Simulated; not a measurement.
# SbH2+ (singlet): correlated methods under varied settings

What do other methods and options give for SbH2+ (singlet) at this geometry, and how long do they take?

Computed with an electronic-structure code, Gaussian basis. Level: the settings change from run to run.

16 further runs of the same task are left out: 6 that didn't finish, 10 set aside as unsound or not needed.

## Step 1: The geometry

The geometry is a PBE0/def2-TZVP stationary point (not a proven minimum) of the parent state, kept for this charge and spin. No spin-orbit coupling is included. Elements past krypton take def2 core potentials.

3 atoms, charge 1, spin multiplicity 1.

Atoms are counted from 1 here; the program's logs count them from 0.

Bond lengths: Sb1–H2 1.691 Å, Sb1–H3 1.691 Å. Angles: H2–Sb1–H3 120.6°.

Geometry (Å):

```xyz
3
charge 1, multiplicity 1
Sb    0.0000   -0.0136    0.0000
H     0.0000    0.8237   -1.4688
H     0.0000    0.8237    1.4688
```

## Step 2: MRCISD+Q(2,2)/def2-SVP

The input, in.yaml:

```yaml
crystal:
  periodic: [false, false, false]
  atoms:
    - {symbol: Sb, position_ang: [0.000000, -0.013638, 0.000000]}
    - {symbol: H, position_ang: [0.000000, 0.823741, -1.468803]}
    - {symbol: H, position_ang: [0.000000, 0.823741, 1.468803]}
basis:
  gaussian: {orbitals: def2-SVP}
total_charge: 1
correlation: {method: fic_mrcisd_q, electrons: outside_noble_gas, active_space: {window: {electrons: 2, orbitals: 2}, states: [{multiplicity: 1, weights: [0.5, 1]}, {multiplicity: 3, weights: [1]}]}}
```

Command:

```sh
> dft run in.yaml --threads 1 --pin off --events-out ev --progress --plain --max-ram 2393MiB
```

Standard output, shortened:

```text
Functional definition: HF
  name "HF"
  cite "Fock, Z. Phys. 61, 126 (1930) doi:10.1007/BF01340294"
  parent pbe
[...]
760 factors; integrals over basis functions are off by at most 1.7e-7 eV
[...]
mean field -6532.68593781 eV, -240.0717802009 hartree, gradient 2.2e-7 eV, S^2 0.000000; 0 other end points of the search recorded, 0 dependent functions left out; unrestricted orbitals would lower it
reference -6532.68593781 eV, -240.0717802009 hartree; 12, 12 occupied and 24, 24 virtual orbitals, 760 factors
state -6532.69155857 eV, -240.0719867601 hartree
state -6531.03401716 eV, -240.0110732367 hartree
contracted CI cycle   1: correlation 0.00000000 eV, 0.0000000000 hartree, residual 1.13e1 eV
contracted CI cycle   2: correlation -2.60462827 eV, -0.0957183234 hartree, residual 2.05e0 eV
contracted CI cycle   3: correlation -2.71133097 eV, -0.0996395753 hartree, residual 6.12e-1 eV
contracted CI cycle   4: correlation -2.72122671 eV, -0.1000032369 hartree, residual 2.10e-1 eV
contracted CI cycle   5: correlation -2.72223517 eV, -0.1000402972 hartree, residual 6.59e-2 eV
contracted CI cycle   6: correlation -2.72233145 eV, -0.1000438357 hartree, residual 2.18e-2 eV
contracted CI cycle   7: correlation -2.72234111 eV, -0.1000441905 hartree, residual 7.35e-3 eV
contracted CI cycle   8: correlation -2.72234217 eV, -0.1000442295 hartree, residual 1.84e-3 eV
[...]
contracted CI cycle   4: correlation -2.75835834 eV, -0.1013677993 hartree, residual 1.69e-1 eV
contracted CI cycle   5: correlation -2.75912411 eV, -0.1013959408 hartree, residual 5.71e-2 eV
contracted CI cycle   6: correlation -2.75920965 eV, -0.1013990844 hartree, residual 1.90e-2 eV
contracted CI cycle   7: correlation -2.75921641 eV, -0.1013993329 hartree, residual 6.20e-3 eV
contracted CI cycle   8: correlation -2.75921729 eV, -0.1013993651 hartree, residual 2.07e-3 eV
contracted CI cycle   9: correlation -2.75921740 eV, -0.1013993691 hartree, residual 6.41e-4 eV
state -6531.03401716 eV, -240.0110732367 hartree; corrected -6534.03027082 eV, -240.1211835277 hartree
state -6532.44521058 eV, -240.0629336383 hartree
contracted CI cycle   1: correlation 0.00000000 eV, 0.0000000000 hartree, residual 1.08e1 eV
contracted CI cycle   2: correlation -2.35674925 eV, -0.0866089376 hartree, residual 1.79e0 eV
contracted CI cycle   3: correlation -2.43183486 eV, -0.0893682828 hartree, residual 4.67e-1 eV
contracted CI cycle   4: correlation -2.43660042 eV, -0.0895434138 hartree, residual 1.31e-1 eV
contracted CI cycle   5: correlation -2.43694964 eV, -0.0895562473 hartree, residual 3.71e-2 eV
contracted CI cycle   6: correlation -2.43698448 eV, -0.0895575278 hartree, residual 1.44e-2 eV
contracted CI cycle   7: correlation -2.43698891 eV, -0.0895576907 hartree, residual 4.57e-3 eV
contracted CI cycle   8: correlation -2.43698938 eV, -0.0895577080 hartree, residual 1.38e-3 eV
contracted CI cycle   9: correlation -2.43698942 eV, -0.0895577093 hartree, residual 3.32e-4 eV
state -6532.44521058 eV, -240.0629336383 hartree; corrected -6535.04386105 eV, -240.1584322818 hartree
Total energy: -6534.75565431 eV, -240.1478408795 hartree
```

It took 0.69 s on 1 thread of Intel Xeon 6975P-C, shared host.

From the report: 2 determinants; active occupations (of the averaged states) 1.19, 0.81.

## Step 3: CCSD on RHF/def2-SVP

The input, in.yaml:

```yaml
crystal:
  periodic: [false, false, false]
  atoms:
    - {symbol: Sb, position_ang: [0.000000, -0.013638, 0.000000]}
    - {symbol: H, position_ang: [0.000000, 0.823741, -1.468803]}
    - {symbol: H, position_ang: [0.000000, 0.823741, 1.468803]}
basis:
  gaussian: {orbitals: def2-SVP}
total_charge: 1
magnetization: {spin_polarized: false}
correlation: {method: ccsd, electrons: outside_noble_gas}
accuracy: high
output: {forces: true}
```

Launched as before.

Standard output, shortened:

```text
Functional definition: HF
  name "HF"
  cite "Fock, Z. Phys. 61, 126 (1930) doi:10.1007/BF01340294"
  parent pbe
[...]
822 factors; integrals over basis functions are off by at most 2.8e-9 eV
[...]
mean field -6532.68593781 eV, -240.0717802008 hartree, gradient 3.0e-8 eV, S^2 0.000000; 0 other end points of the search recorded, 0 dependent functions left out; unrestricted orbitals would lower it
9 core orbitals not correlated: weight in the atoms' cores, before any rotation towards them, 0.999 or more for the frozen orbitals, at most 0.000 for the correlated occupied ones
reference -6532.68593781 eV, -240.0717802008 hartree; 3, 3 occupied and 24, 24 virtual orbitals, 822 factors
second order -2.13287845 eV of doubles, -0.00000000 eV of singles
cycle   1  -2.59466739 eV  change   -4.6e-1 eV  update   6.2e-2
[...]
cycle  20  -2.83450267 eV  change  -9.4e-11 eV  update  1.1e-10
[...]
Total energy: -6535.52044048 eV, -240.1759462527 hartree
Atom 0 at     0.000000    -0.013638     0.000000 Å, force     0.000000    -2.416689    -0.000000 eV/Å
Atom 1 at     0.000000     0.823741    -1.468803 Å, force    -0.000000     1.208344     0.211229 eV/Å
Atom 2 at     0.000000     0.823741     1.468803 Å, force    -0.000000     1.208344    -0.211229 eV/Å
Dipole moment:    -0.000000     0.208178    -0.000000 e Å
```

It took 0.9 s on 1 thread of Intel Xeon 6975P-C, shared host.

From the report: correlation -2.8345 eV; T1 0.014; largest double amplitude 0.10.

## Step 4: CCSD(T) on RHF/def2-SVP

Edit in.yaml of step 3 so:

```diff
@@ -10,3 +10,3 @@
 magnetization: {spin_polarized: false}
-correlation: {method: ccsd, electrons: outside_noble_gas}
+correlation: {method: ccsd_t, electrons: outside_noble_gas}
 accuracy: high
```

The command is unchanged.

Standard output, shortened:

```text
Functional definition: HF
  name "HF"
  cite "Fock, Z. Phys. 61, 126 (1930) doi:10.1007/BF01340294"
  parent pbe
[...]
822 factors; integrals over basis functions are off by at most 2.8e-9 eV
[...]
mean field -6532.68593781 eV, -240.0717802008 hartree, gradient 3.0e-8 eV, S^2 0.000000; 0 other end points of the search recorded, 0 dependent functions left out; unrestricted orbitals would lower it
9 core orbitals not correlated: weight in the atoms' cores, before any rotation towards them, 0.999 or more for the frozen orbitals, at most 0.000 for the correlated occupied ones
reference -6532.68593781 eV, -240.0717802008 hartree; 3, 3 occupied and 24, 24 virtual orbitals, 822 factors
second order -2.13287845 eV of doubles, -0.00000000 eV of singles
cycle   1  -2.59466739 eV  change   -4.6e-1 eV  update   6.2e-2
[...]
cycle  20  -2.83450267 eV  change  -9.4e-11 eV  update  1.1e-10
perturbative correction -0.05344051 eV, -0.0019639026 hartree
[...]
Total energy: -6535.57388099 eV, -240.1779101553 hartree
Atom 0 at     0.000000    -0.013638     0.000000 Å, force     0.000000    -2.422653    -0.000000 eV/Å
Atom 1 at     0.000000     0.823741    -1.468803 Å, force    -0.000000     1.211327     0.183755 eV/Å
Atom 2 at     0.000000     0.823741     1.468803 Å, force    -0.000000     1.211327    -0.183755 eV/Å
Dipole moment:    -0.000000     0.206718    -0.000000 e Å
```

Wall time 0.93 s (1 thread of Intel Xeon 6975P-C, shared host).

From the report: correlation -2.8879 eV; T1 0.014; largest double amplitude 0.10.

## Step 5: BCCD(T) on RHF/def2-SVP

Edit in.yaml of step 4 so:

```diff
@@ -10,3 +10,3 @@
 magnetization: {spin_polarized: false}
-correlation: {method: ccsd_t, electrons: outside_noble_gas}
+correlation: {method: bccd_t, electrons: outside_noble_gas}
 accuracy: high
```

Launched as before.

Standard output, shortened:

```text
Functional definition: HF
  name "HF"
  cite "Fock, Z. Phys. 61, 126 (1930) doi:10.1007/BF01340294"
  parent pbe
[...]
822 factors; integrals over basis functions are off by at most 2.8e-9 eV
[...]
mean field -6532.68593781 eV, -240.0717802008 hartree, gradient 3.0e-8 eV, S^2 0.000000; 0 other end points of the search recorded, 0 dependent functions left out; unrestricted orbitals would lower it
9 core orbitals not correlated: weight in the atoms' cores, before any rotation towards them, 0.999 or more for the frozen orbitals, at most 0.000 for the correlated occupied ones
reference -6532.68593781 eV, -240.0717802008 hartree; 3, 3 occupied and 24, 24 virtual orbitals, 822 factors
second order -2.13287845 eV of doubles, -0.00000000 eV of singles
cycle   1  -2.60179441 eV  change   -4.7e-1 eV  update   6.2e-2
[...]
cycle  22  -2.83267576 eV  change  -2.6e-10 eV  update  1.2e-10
perturbative correction -0.05530783 eV, -0.0020325252 hartree
[...]
Total energy: -6535.57392140 eV, -240.1779116402 hartree
Atom 0 at     0.000000    -0.013638     0.000000 Å, force     0.000000    -2.423185    -0.000000 eV/Å
Atom 1 at     0.000000     0.823741    -1.468803 Å, force    -0.000000     1.211593     0.183528 eV/Å
Atom 2 at     0.000000     0.823741     1.468803 Å, force    -0.000000     1.211593    -0.183528 eV/Å
Dipole moment:    -0.000000     0.206749     0.000000 e Å
```

Run time: 1.2 s. Hardware: 1 thread of Intel Xeon 6975P-C, shared host.

From the report: correlation -2.8880 eV; largest double amplitude 0.10.

## Step 6: BCCD on RHF/def2-SVP

Edit in.yaml of step 5 so:

```diff
@@ -10,4 +10,3 @@
 magnetization: {spin_polarized: false}
-correlation: {method: bccd_t, electrons: outside_noble_gas}
-accuracy: high
-output: {forces: true}
+correlation: {method: bccd, electrons: outside_noble_gas, diis_vectors: 4}
+scf: {omitted_lower_state_checks: [cluster_reference]}
```

Same command.

Standard output, shortened:

```text
Functional definition: HF
  name "HF"
  cite "Fock, Z. Phys. 61, 126 (1930) doi:10.1007/BF01340294"
  parent pbe
[...]
436 factors; integrals over basis functions are off by at most 5.6e-4 eV
[...]
mean field -6532.68589582 eV, -240.0717786578 hartree, gradient 2.9e-6 eV, S^2 0.000000; 0 other end points of the search recorded, 0 dependent functions left out; unrestricted orbitals would lower it
9 core orbitals not correlated: weight in the atoms' cores, before any rotation towards them, 0.999 or more for the frozen orbitals, at most 0.000 for the correlated occupied ones
reference -6532.68589582 eV, -240.0717786578 hartree; 3, 3 occupied and 24, 24 virtual orbitals, 436 factors
second order -2.13286156 eV of doubles, -0.00000000 eV of singles
cycle   1  -2.60178770 eV  change   -4.7e-1 eV  update   6.2e-2
[...]
cycle  12  -2.83267026 eV  change    1.4e-6 eV  update   1.7e-6
Total energy: -6535.51856608 eV, -240.1758773698 hartree
Checks for a lower state left out: cluster_reference
```

Run time: 0.33 s. Hardware: 1 thread of Intel Xeon 6975P-C, shared host.

From the report: correlation -2.8327 eV; largest double amplitude 0.10.

## Step 7: CCSDT(Q)/B on RHF/def2-SVP

Edit in.yaml of step 6 so:

```diff
@@ -10,3 +10,2 @@
 magnetization: {spin_polarized: false}
-correlation: {method: bccd, electrons: outside_noble_gas, diis_vectors: 4}
-scf: {omitted_lower_state_checks: [cluster_reference]}
+correlation: {method: ccsdt_q_b, electrons: valence, diis_vectors: 1}
```

The command is unchanged.

Standard output, shortened:

```text
Functional definition: HF
  name "HF"
  cite "Fock, Z. Phys. 61, 126 (1930) doi:10.1007/BF01340294"
  parent pbe
[...]
760 factors; integrals over basis functions are off by at most 1.7e-7 eV
[...]
mean field -6532.68593781 eV, -240.0717802009 hartree, gradient 2.2e-7 eV, S^2 0.000000; 0 other end points of the search recorded, 0 dependent functions left out; unrestricted orbitals would lower it
4 core orbitals not correlated: weight in the atoms' cores, before any rotation towards them, 1.000 or more for the frozen orbitals, at most 0.000 for the correlated occupied ones
reference -6532.68593781 eV, -240.0717802009 hartree; 8, 8 occupied and 24, 24 virtual orbitals, 760 factors
second order -2.70038552 eV of doubles, -0.00000000 eV of singles
cycle   1  -3.15527901 eV  change   -4.5e-1 eV  update   6.6e-2
[...]
cycle  19  -3.48832269 eV  change    3.7e-7 eV  update   9.9e-7
perturbative correction -0.00186868 eV, -0.0000686726 hartree
Total energy: -6536.17612918 eV, -240.2000423679 hartree
```

It took 4.5 s on 1 thread of Intel Xeon 6975P-C, shared host.

From the report: correlation -3.4902 eV; T1 0.009; largest double amplitude 0.12.

## Step 8: CISDT/def2-SVP

Edit in.yaml of step 7 so:

```diff
@@ -9,3 +9,4 @@
 total_charge: 1
-magnetization: {spin_polarized: false}
-correlation: {method: ccsdt_q_b, electrons: valence, diis_vectors: 1}
+correlation: {active_space: {ras: {orbitals: [3, 0, 24], electrons: 6, max_holes: 3, max_particles: 3}, fixed_orbitals: true}}
+scf: {lower_state_search: off}
+output: {forces: true}
```

The command is unchanged.

Standard output, shortened:

```text
Functional definition: HF
  name "HF"
  cite "Fock, Z. Phys. 61, 126 (1930) doi:10.1007/BF01340294"
  parent pbe
[...]
436 factors; integrals over basis functions are off by at most 5.6e-4 eV
[...]
mean field -6532.68589582 eV, -240.0717786578 hartree, gradient 2.9e-6 eV, S^2 0.000000; 0 other end points of the search recorded, 0 dependent functions left out
reference -6532.68589582 eV, -240.0717786578 hartree; 12, 12 occupied and 24, 24 virtual orbitals, 436 factors
state -6535.46389371 eV, -240.1738681972 hartree
[...]
Total energy: -6535.46389371 eV, -240.1738681972 hartree
Atom 0 at     0.000000    -0.013638     0.000000 Å, force     0.000000    -2.411042     0.000000 eV/Å
Atom 1 at     0.000000     0.823741    -1.468803 Å, force    -0.000000     1.205521     0.234156 eV/Å
Atom 2 at     0.000000     0.823741     1.468803 Å, force    -0.000000     1.205521    -0.234156 eV/Å
Dipole moment:     0.000000     0.210828     0.000000 e Å
Checks for a lower state left out: starts, cluster_reference, orbital_swaps, neighbouring_geometries, increment
```

Wall time 0.75 s (1 thread of Intel Xeon 6975P-C, shared host).

From the report: 34,613 determinants.

## Step 9: BCCD(T) on RHF/def2-SVP

The input, in.yaml:

```yaml
crystal:
  periodic: [false, false, false]
  atoms:
    - {symbol: Sb, position_ang: [0.000000, -0.013638, 0.000000]}
    - {symbol: H, position_ang: [0.000000, 0.823741, -1.468803]}
    - {symbol: H, position_ang: [0.000000, 0.823741, 1.468803]}
basis:
  gaussian: {orbitals: def2-SVP}
total_charge: 1
magnetization: {spin_polarized: false}
correlation: {method: bccd_t, electrons: outside_noble_gas}
scf: {lower_state_search: full}
```

Same command.

Standard output, shortened:

```text
Functional definition: HF
  name "HF"
  cite "Fock, Z. Phys. 61, 126 (1930) doi:10.1007/BF01340294"
  parent pbe
[...]
436 factors; integrals over basis functions are off by at most 5.6e-4 eV
[...]
mean field -6532.68589582 eV, -240.0717786578 hartree, gradient 2.9e-6 eV, S^2 0.000000; 0 other end points of the search recorded, 0 dependent functions left out; unrestricted orbitals would lower it
9 core orbitals not correlated: weight in the atoms' cores, before any rotation towards them, 0.999 or more for the frozen orbitals, at most 0.000 for the correlated occupied ones
reference -6532.68589582 eV, -240.0717786578 hartree; 3, 3 occupied and 24, 24 virtual orbitals, 436 factors
second order -2.13286156 eV of doubles, -0.00000000 eV of singles
cycle   1  -2.60178770 eV  change   -4.7e-1 eV  update   6.2e-2
[...]
cycle  11  -2.83267075 eV  change   -1.8e-7 eV  update   6.7e-7
perturbative correction -0.05530839 eV, -0.0020325458 hartree
Total energy: -6535.57387495 eV, -240.1779099335 hartree
```

Wall time 0.36 s (1 thread of Intel Xeon 6975P-C, shared host).

From the report: correlation -2.8880 eV; largest double amplitude 0.10.

## Step 10: CASCI(4,8)/def2-SVP

Edit in.yaml of step 9 so:

```diff
@@ -9,4 +9,4 @@
 total_charge: 1
-magnetization: {spin_polarized: false}
-correlation: {method: bccd_t, electrons: outside_noble_gas}
-scf: {lower_state_search: full}
+correlation: {active_space: {window: {electrons: 4, orbitals: 8}, fixed_orbitals: true}}
+scf: {lower_state_search: off}
+output: {forces: true}
```

Launched as before.

Standard output, shortened:

```text
Functional definition: HF
  name "HF"
  cite "Fock, Z. Phys. 61, 126 (1930) doi:10.1007/BF01340294"
  parent pbe
[...]
436 factors; integrals over basis functions are off by at most 5.6e-4 eV
[...]
mean field -6532.68589582 eV, -240.0717786578 hartree, gradient 2.9e-6 eV, S^2 0.000000; 0 other end points of the search recorded, 0 dependent functions left out
reference -6532.68589582 eV, -240.0717786578 hartree; 12, 12 occupied and 24, 24 virtual orbitals, 436 factors
state -6533.27382052 eV, -240.0933844919 hartree
[...]
Total energy: -6533.27382052 eV, -240.0933844919 hartree
Atom 0 at     0.000000    -0.013638     0.000000 Å, force     0.000000    -2.507728    -0.000000 eV/Å
Atom 1 at     0.000000     0.823741    -1.468803 Å, force    -0.000000     1.253864     0.183856 eV/Å
Atom 2 at     0.000000     0.823741     1.468803 Å, force    -0.000000     1.253864    -0.183856 eV/Å
Dipole moment:    -0.000000     0.238288     0.000000 e Å
Checks for a lower state left out: starts, cluster_reference, orbital_swaps, neighbouring_geometries, increment
```

It took 0.33 s on 1 thread of Intel Xeon 6975P-C, shared host.

From the report: 250 determinants; active occupations 1.98, 1.95, 0.03, 0.02, 0.02, 0.00, 0.00, 0.00.

## Step 11: All runs side by side

Where basis and cores are those of an earlier FCI/def2-SVP run (-6535.5912 eV), and the state is the same kind, the miss against it is given.

```csv
level,correlated,functions,energy (eV),from FCI (meV),time
"MRCISD+Q(2,2)/def2-SVP (mean of several states)",outside noble gas,36,-6534.7557,,0.69 s
CCSD on RHF/def2-SVP,outside noble gas,36,-6535.5204,70.7,0.9 s
CCSD(T) on RHF/def2-SVP,outside noble gas,36,-6535.5739,17.3,0.93 s
BCCD(T) on RHF/def2-SVP,outside noble gas,36,-6535.5739,17.3,1.2 s
BCCD on RHF/def2-SVP,outside noble gas,36,-6535.5186,72.6,0.33 s
CCSDT(Q)/B on RHF/def2-SVP,valence,36,-6536.1761,,4.5 s
CISDT/def2-SVP,outside noble gas,36,-6535.4639,127.3,0.75 s
BCCD(T) on RHF/def2-SVP,outside noble gas,36,-6535.5739,17.3,0.36 s
"CASCI(4,8)/def2-SVP",,36,-6533.2738,2317.4,0.33 s
```

## Step 12: Summary of results

| quantity | value |
| --- | --- |
| runs | 9 |
| quickest | BCCD on RHF/def2-SVP, 0.33 s |
| slowest | CCSDT(Q)/B on RHF/def2-SVP, 4.5 s |

**Reading.** Total energies in different bases, with other cores or another treatment of relativity can't be set against each other. CCSDT(Q)/B on RHF/def2-SVP took 14 times as long as BCCD on RHF/def2-SVP; the jobs differ in more than the method. Among the correlated runs with a miss given, it spans +17 to +127 meV. Hartree-Fock, CASSCF and CASCI lack dynamic correlation by design.
